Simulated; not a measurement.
# FH4InOSSi: a few dozen steps of dynamics

What does FH4InOSSi do in its first 50 fs at constant energy, with the temperature set to 500 K?

Program: an electronic-structure code, Gaussian basis. Level of theory: r2SCAN/def2-SVP with D3(BJ) with three-body dispersion. These are calculated values, not measurements.

### Step 1. Structure used throughout

An earlier PBE0-D4 in a triple-zeta def2 set relaxation fixed the geometry. In takes the def2 core potential; no spin-orbit term is included.

SMILES `[F][In]([SH])[O][SiH3]`, 9 atoms, charge 0, spin multiplicity 1.

Atoms are counted from 1 here; the program's logs count them from 0.

Bond lengths: F1–In2 1.944 Å, In2–S3 2.341 Å, In2–O4 1.954 Å, S3–H6 1.345 Å, O4–Si5 1.637 Å, Si5–H7 1.489 Å, Si5–H8 1.489 Å, Si5–H9 1.486 Å. Angles: F1–In2–S3 120.4°, F1–In2–O4 112.8°, S3–In2–O4 126.7°, In2–S3–H6 91.6°, In2–O4–Si5 136.1°, O4–Si5–H7 111.3°, O4–Si5–H8 111.3°, O4–Si5–H9 108.1°, H7–Si5–H8 108.2°, H7–Si5–H9 108.9°, H8–Si5–H9 108.9°.

Geometry (Å):

| atom | x (Å) | y (Å) | z (Å) |
| --- | --- | --- | --- |
| F1 | -1.0824 | 2.0541 | -0.4512 |
| In2 | -0.2792 | 0.9131 | 0.9018 |
| S3 | -0.2012 | 1.6007 | 3.1379 |
| O4 | 0.4019 | -0.7663 | 0.1712 |
| Si5 | 0.4733 | -1.4667 | -1.3066 |
| H6 | -0.8188 | 2.7591 | 2.8432 |
| H7 | 1.2803 | -0.6487 | -2.2538 |
| H8 | -0.8863 | -1.6456 | -1.8874 |
| H9 | 1.1124 | -2.7997 | -1.1549 |

### Step 2. The run

Input file in.yaml:

```yaml
crystal:
  periodic: [false, false, false]
  atoms:
    - {symbol: F, position_ang: [-1.082399, 2.054087, -0.451238]}
    - {symbol: In, position_ang: [-0.279209, 0.913053, 0.901758]}
    - {symbol: S, position_ang: [-0.201246, 1.600724, 3.137867]}
    - {symbol: O, position_ang: [0.401885, -0.766254, 0.171155]}
    - {symbol: Si, position_ang: [0.473267, -1.466671, -1.306645]}
    - {symbol: H, position_ang: [-0.818794, 2.759059, 2.843215]}
    - {symbol: H, position_ang: [1.280328, -0.648653, -2.253846]}
    - {symbol: H, position_ang: [-0.886274, -1.645615, -1.887397]}
    - {symbol: H, position_ang: [1.112431, -2.799750, -1.154860]}
basis:
  gaussian: {orbitals: def2-SVP}
hamiltonian: {xc: {name: r2SCAN}, dispersion: d3bjatm}
md: {timestep: 1 fs, n_steps: 50, ensemble: nve, temperature: 500, initial_velocities: maxwell_boltzmann, seed: 690}
```

Command:

```sh
$ dft run in.yaml --threads 4 --pin off --events-out ev --progress --plain --max-ram 10444MiB
```

Standard output:

```text
Functional definition: r2SCAN
  name "r2SCAN"
  cite "Furness, Kaplan, Ning, Perdew & Sun, J. Phys. Chem. Lett. 11, 8208 (2020) doi:10.1021/acs.jpclett.0c02405"
  cite "Furness, Kaplan, Ning, Perdew & Sun, J. Phys. Chem. Lett. 11, 9248 (2020) doi:10.1021/acs.jpclett.0c03077"
  parent r2scan
  parameter k0 = 0.174
  parameter k1 = 0.065
  parameter a1 = 4.9479
  exchange = r2scan_x(k0 = k0, k1 = k1, a1 = a1)
  correlation = r2scan_c
1240 factors; their error is unknown
mean field evaluation 1: about -28698.6453 eV, gradient 6.8e1 eV
mean field evaluation 2: about -28628.9079 eV, gradient 1.8e2 eV
mean field evaluation 4: about -28706.3328 eV, gradient 2.2e1 eV
mean field evaluation 8: about -28707.3011 eV, gradient 5.7e-2 eV
mean field evaluation 16: about -28707.2375 eV, gradient 1.2e-5 eV
mean field -28707.23745227 eV, -1054.9715179067 hartree, gradient 1.2e-5 eV, S^2 0.000000; 0 other end points of the search recorded, 0 dependent functions left out
the calculation of the forces begins
reference -28707.23746831 eV, -1054.9715184958 hartree; 36, 36 occupied and 74, 74 virtual orbitals, 1240 factors
md step     0: t =     0.00 fs  T =   500.0 K  F+E_penalty+E_count = -28707.29287411 eV  E_kin = 0.452410 eV  conserved = -28706.84046412 eV  (28 SCF iters)
these checks for a lower state are left out or cut short: starts, cluster_reference, orbital_swaps, neighbouring_geometries, increment
1240 factors; their error is unknown
mean field -28707.19655088 eV, -1054.9700148080 hartree, gradient 1.1e-5 eV, S^2 0.000000; 0 other end points of the search recorded, 0 dependent functions left out
the calculation of the forces begins
reference -28707.19656687 eV, -1054.9700153959 hartree; 36, 36 occupied and 74, 74 virtual orbitals, 1240 factors
md step     1: t =     1.00 fs  T =   456.2 K  F+E_penalty+E_count = -28707.25198286 eV  E_kin = 0.412791 eV  conserved = -28706.83919193 eV  (31 SCF iters)
these checks for a lower state are left out or cut short: starts, cluster_reference, orbital_swaps, neighbouring_geometries, increment
1240 factors; their error is unknown
mean field -28707.10759708 eV, -1054.9667458161 hartree, gradient 1.2e-5 eV, S^2 0.000000; 0 other end points of the search recorded, 0 dependent functions left out
the calculation of the forces begins
reference -28707.10761305 eV, -1054.9667464032 hartree; 36, 36 occupied and 74, 74 virtual orbitals, 1240 factors
md step     2: t =     2.00 fs  T =   363.1 K  F+E_penalty+E_count = -28707.16302882 eV  E_kin = 0.328530 eV  conserved = -28706.83449925 eV  (32 SCF iters)
[... from here on, the SCF cycles and remarks between the steps are left out ...]
md step     3: t =     3.00 fs  T =   295.4 K  F+E_penalty+E_count = -28707.09811413 eV  E_kin = 0.267279 eV  conserved = -28706.83083503 eV  (32 SCF iters)
md step     4: t =     4.00 fs  T =   306.9 K  F+E_penalty+E_count = -28707.11043254 eV  E_kin = 0.277684 eV  conserved = -28706.83274857 eV  (32 SCF iters)
md step     5: t =     5.00 fs  T =   370.8 K  F+E_penalty+E_count = -28707.17287991 eV  E_kin = 0.335473 eV  conserved = -28706.83740663 eV  (31 SCF iters)
md step     6: t =     6.00 fs  T =   415.7 K  F+E_penalty+E_count = -28707.21570924 eV  E_kin = 0.376169 eV  conserved = -28706.83954055 eV  (31 SCF iters)
md step     7: t =     7.00 fs  T =   401.1 K  F+E_penalty+E_count = -28707.20141121 eV  E_kin = 0.362942 eV  conserved = -28706.83846895 eV  (31 SCF iters)
md step     8: t =     8.00 fs  T =   336.4 K  F+E_penalty+E_count = -28707.14056631 eV  E_kin = 0.304346 eV  conserved = -28706.83622063 eV  (31 SCF iters)
md step     9: t =     9.00 fs  T =   255.3 K  F+E_penalty+E_count = -28707.06524327 eV  E_kin = 0.231011 eV  conserved = -28706.83423189 eV  (31 SCF iters)
md step    10: t =    10.00 fs  T =   191.5 K  F+E_penalty+E_count = -28707.00619894 eV  E_kin = 0.173258 eV  conserved = -28706.83294136 eV  (32 SCF iters)
md step    11: t =    11.00 fs  T =   167.5 K  F+E_penalty+E_count = -28706.98401657 eV  E_kin = 0.151530 eV  conserved = -28706.83248666 eV  (32 SCF iters)
md step    12: t =    12.00 fs  T =   190.9 K  F+E_penalty+E_count = -28707.00582988 eV  E_kin = 0.172774 eV  conserved = -28706.83305552 eV  (32 SCF iters)
md step    13: t =    13.00 fs  T =   251.7 K  F+E_penalty+E_count = -28707.06246743 eV  E_kin = 0.227738 eV  conserved = -28706.83472983 eV  (32 SCF iters)
md step    14: t =    14.00 fs  T =   321.3 K  F+E_penalty+E_count = -28707.12791068 eV  E_kin = 0.290709 eV  conserved = -28706.83720191 eV  (32 SCF iters)
md step    15: t =    15.00 fs  T =   360.3 K  F+E_penalty+E_count = -28707.16542349 eV  E_kin = 0.326039 eV  conserved = -28706.83938477 eV  (32 SCF iters)
md step    16: t =    16.00 fs  T =   338.8 K  F+E_penalty+E_count = -28707.14579954 eV  E_kin = 0.306595 eV  conserved = -28706.83920479 eV  (32 SCF iters)
md step    17: t =    17.00 fs  T =   267.9 K  F+E_penalty+E_count = -28707.07784327 eV  E_kin = 0.242429 eV  conserved = -28706.83541415 eV  (29 SCF iters)
md step    18: t =    18.00 fs  T =   210.0 K  F+E_penalty+E_count = -28707.02126456 eV  E_kin = 0.189987 eV  conserved = -28706.83127755 eV  (32 SCF iters)
md step    19: t =    19.00 fs  T =   225.6 K  F+E_penalty+E_count = -28707.03617230 eV  E_kin = 0.204129 eV  conserved = -28706.83204281 eV  (33 SCF iters)
md step    20: t =    20.00 fs  T =   304.4 K  F+E_penalty+E_count = -28707.11184417 eV  E_kin = 0.275390 eV  conserved = -28706.83645376 eV  (32 SCF iters)
md step    21: t =    21.00 fs  T =   379.8 K  F+E_penalty+E_count = -28707.18286754 eV  E_kin = 0.343622 eV  conserved = -28706.83924567 eV  (32 SCF iters)
md step    22: t =    22.00 fs  T =   401.5 K  F+E_penalty+E_count = -28707.20222630 eV  E_kin = 0.363256 eV  conserved = -28706.83897062 eV  (32 SCF iters)
md step    23: t =    23.00 fs  T =   365.4 K  F+E_penalty+E_count = -28707.16783628 eV  E_kin = 0.330590 eV  conserved = -28706.83724665 eV  (33 SCF iters)
md step    24: t =    24.00 fs  T =   296.1 K  F+E_penalty+E_count = -28707.10323850 eV  E_kin = 0.267924 eV  conserved = -28706.83531464 eV  (33 SCF iters)
md step    25: t =    25.00 fs  T =   226.1 K  F+E_penalty+E_count = -28707.03817252 eV  E_kin = 0.204599 eV  conserved = -28706.83357373 eV  (32 SCF iters)
md step    26: t =    26.00 fs  T =   185.4 K  F+E_penalty+E_count = -28707.00018341 eV  E_kin = 0.167756 eV  conserved = -28706.83242791 eV  (33 SCF iters)
md step    27: t =    27.00 fs  T =   192.6 K  F+E_penalty+E_count = -28707.00687798 eV  E_kin = 0.174271 eV  conserved = -28706.83260692 eV  (32 SCF iters)
md step    28: t =    28.00 fs  T =   243.6 K  F+E_penalty+E_count = -28707.05489692 eV  E_kin = 0.220417 eV  conserved = -28706.83447995 eV  (32 SCF iters)
md step    29: t =    29.00 fs  T =   307.0 K  F+E_penalty+E_count = -28707.11521867 eV  E_kin = 0.277821 eV  conserved = -28706.83739722 eV  (31 SCF iters)
md step    30: t =    30.00 fs  T =   336.4 K  F+E_penalty+E_count = -28707.14418735 eV  E_kin = 0.304425 eV  conserved = -28706.83976281 eV  (32 SCF iters)
md step    31: t =    31.00 fs  T =   298.1 K  F+E_penalty+E_count = -28707.10918562 eV  E_kin = 0.269691 eV  conserved = -28706.83949435 eV  (31 SCF iters)
md step    32: t =    32.00 fs  T =   203.9 K  F+E_penalty+E_count = -28707.02003085 eV  E_kin = 0.184527 eV  conserved = -28706.83550402 eV  (32 SCF iters)
md step    33: t =    33.00 fs  T =   120.7 K  F+E_penalty+E_count = -28706.94006326 eV  E_kin = 0.109184 eV  conserved = -28706.83087938 eV  (32 SCF iters)
md step    34: t =    34.00 fs  T =   117.2 K  F+E_penalty+E_count = -28706.93716103 eV  E_kin = 0.106026 eV  conserved = -28706.83113476 eV  (32 SCF iters)
md step    35: t =    35.00 fs  T =   190.2 K  F+E_penalty+E_count = -28707.00784495 eV  E_kin = 0.172070 eV  conserved = -28706.83577521 eV  (32 SCF iters)
md step    36: t =    36.00 fs  T =   270.3 K  F+E_penalty+E_count = -28707.08374996 eV  E_kin = 0.244541 eV  conserved = -28706.83920905 eV  (30 SCF iters)
md step    37: t =    37.00 fs  T =   298.4 K  F+E_penalty+E_count = -28707.10912922 eV  E_kin = 0.270024 eV  conserved = -28706.83910553 eV  (31 SCF iters)
md step    38: t =    38.00 fs  T =   267.9 K  F+E_penalty+E_count = -28707.07942247 eV  E_kin = 0.242422 eV  conserved = -28706.83700015 eV  (32 SCF iters)
md step    39: t =    39.00 fs  T =   208.5 K  F+E_penalty+E_count = -28707.02338819 eV  E_kin = 0.188628 eV  conserved = -28706.83475994 eV  (31 SCF iters)
md step    40: t =    40.00 fs  T =   156.6 K  F+E_penalty+E_count = -28706.97498669 eV  E_kin = 0.141734 eV  conserved = -28706.83325220 eV  (32 SCF iters)
md step    41: t =    41.00 fs  T =   138.8 K  F+E_penalty+E_count = -28706.95822308 eV  E_kin = 0.125584 eV  conserved = -28706.83263915 eV  (32 SCF iters)
md step    42: t =    42.00 fs  T =   165.7 K  F+E_penalty+E_count = -28706.98291840 eV  E_kin = 0.149924 eV  conserved = -28706.83299392 eV  (33 SCF iters)
md step    43: t =    43.00 fs  T =   230.6 K  F+E_penalty+E_count = -28707.04311589 eV  E_kin = 0.208667 eV  conserved = -28706.83444842 eV  (32 SCF iters)
md step    44: t =    44.00 fs  T =   308.4 K  F+E_penalty+E_count = -28707.11588795 eV  E_kin = 0.279087 eV  conserved = -28706.83680090 eV  (32 SCF iters)
md step    45: t =    45.00 fs  T =   361.0 K  F+E_penalty+E_count = -28707.16578183 eV  E_kin = 0.326664 eV  conserved = -28706.83911819 eV  (32 SCF iters)
md step    46: t =    46.00 fs  T =   354.9 K  F+E_penalty+E_count = -28707.16071003 eV  E_kin = 0.321138 eV  conserved = -28706.83957242 eV  (31 SCF iters)
md step    47: t =    47.00 fs  T =   290.9 K  F+E_penalty+E_count = -28707.09974983 eV  E_kin = 0.263206 eV  conserved = -28706.83654368 eV  (32 SCF iters)
md step    48: t =    48.00 fs  T =   221.9 K  F+E_penalty+E_count = -28707.03276978 eV  E_kin = 0.200777 eV  conserved = -28706.83199269 eV  (32 SCF iters)
md step    49: t =    49.00 fs  T =   216.5 K  F+E_penalty+E_count = -28707.02716027 eV  E_kin = 0.195851 eV  conserved = -28706.83130887 eV  (33 SCF iters)
these checks for a lower state are left out or cut short: starts, cluster_reference, orbital_swaps, neighbouring_geometries, increment
1240 factors; their error is unknown
mean field -28707.03801672 eV, -1054.9641887851 hartree, gradient 1.7e-5 eV, S^2 0.000000; 0 other end points of the search recorded, 0 dependent functions left out
the calculation of the forces begins
reference -28707.03803262 eV, -1054.9641893696 hartree; 36, 36 occupied and 74, 74 virtual orbitals, 1240 factors
1240 factors; their error is unknown
mean field evaluation 416: about -28707.0380 eV, gradient 2.7e-2 eV
mean field -28707.03801672 eV, -1054.9641887851 hartree, gradient 1.7e-5 eV, S^2 0.000000; 1 other end points of the search recorded, 0 dependent functions left out
the calculation of the forces begins
reference -28707.03803262 eV, -1054.9641893696 hartree; 36, 36 occupied and 74, 74 virtual orbitals, 1240 factors
md step    50: t =    50.00 fs  T =   285.0 K  F+E_penalty+E_count = -28707.09308399 eV  E_kin = 0.257835 eV  conserved = -28706.83524892 eV  (29 SCF iters)
Total energy: -28707.09309990 eV, -1054.9662130547 hartree
Atom 0 at    -1.096760     1.983644    -0.619276 Å, force     0.328682    -0.384712     0.813816 eV/Å
Atom 1 at    -0.302487     0.932560     0.895188 Å, force    -0.617151     1.380645     0.127125 eV/Å
Atom 2 at    -0.117469     1.562278     3.230448 Å, force     0.190158    -0.498686    -0.555479 eV/Å
Atom 3 at     0.356749    -0.752189     0.213829 Å, force     0.343905    -1.178597    -0.770885 eV/Å
Atom 4 at     0.508974    -1.460631    -1.303188 Å, force    -1.312492     2.091106    -0.069652 eV/Å
Atom 5 at    -0.960661     2.586499     3.074804 Å, force    -0.284021     0.410883    -0.065831 eV/Å
Atom 6 at     1.649840    -0.855812    -2.007116 Å, force     0.314113     0.197033    -0.297681 eV/Å
Atom 7 at    -0.766751    -1.297968    -2.171189 Å, force     0.694517    -0.015156     0.508908 eV/Å
Atom 8 at     0.744380    -2.830739    -1.152084 Å, force     0.342290    -2.002517     0.309679 eV/Å
Dipole moment:    -0.025155     0.111457     0.375820 e Å
```

Run time: 3.6 min. Hardware: 4 threads of Arm Neoverse N1, shared host.

### Step 3. Frames and traces

One row in 4; energies are counted from the first frame:

| time (fs) | T (K) | potential (meV) | conserved (meV) | Si5–H9 (Å) |
| --- | --- | --- | --- | --- |
| 0.0 | 500 | 0.0 | 0.00 | 1.486 |
| 4.0 | 307 | 182.4 | 7.71 | 1.383 |
| 8.0 | 336 | 152.3 | 4.24 | 1.573 |
| 12.0 | 191 | 287.0 | 7.41 | 1.625 |
| 16.0 | 339 | 147.1 | 1.26 | 1.439 |
| 20.0 | 304 | 181.0 | 4.01 | 1.410 |
| 24.0 | 296 | 189.6 | 5.15 | 1.607 |
| 28.0 | 244 | 238.0 | 5.98 | 1.598 |
| 32.0 | 204 | 272.8 | 4.96 | 1.401 |
| 36.0 | 270 | 209.1 | 1.25 | 1.452 |
| 40.0 | 157 | 317.9 | 7.21 | 1.630 |
| 44.0 | 308 | 177.0 | 3.66 | 1.562 |
| 48.0 | 222 | 260.1 | 8.47 | 1.377 |

Positions (Å) and forces (eV/Å) at 50.0 fs:

```xyz
9

F    -1.097    1.984   -0.619    0.329   -0.385    0.814
In   -0.302    0.933    0.895   -0.617    1.381    0.127
S    -0.117    1.562    3.230    0.190   -0.499   -0.555
O     0.357   -0.752    0.214    0.344   -1.179   -0.771
Si    0.509   -1.461   -1.303   -1.312    2.091   -0.070
H    -0.961    2.586    3.075   -0.284    0.411   -0.066
H     1.650   -0.856   -2.007    0.314    0.197   -0.298
H    -0.767   -1.298   -2.171    0.695   -0.015    0.509
H     0.744   -2.831   -1.152    0.342   -2.003    0.310
```

### Step 4. What came out

| quantity | value |
| --- | --- |
| length | 50 steps of 1.0 fs |
| temperature, first and last frame | 500, 285 K |
| temperature, second half | mean 238 K, from 117 to 361 K |
| swing of the potential | 356 meV |
| largest change of the conserved energy | 9.63 meV |
| range of Si5–H9 | 1.373 to 1.640 Å |

What this shows: The temperature starts at 500 K and ranges from 117 to 500 K; in so small a system it swings widely. The conserved energy moves by 9.63 meV, 2.7 % of the potential's swing, so the step is short enough for this stretch. Si5–H9 swings most, by 0.27 Å; no bond breaks. A run of 50 fs gives no averages.
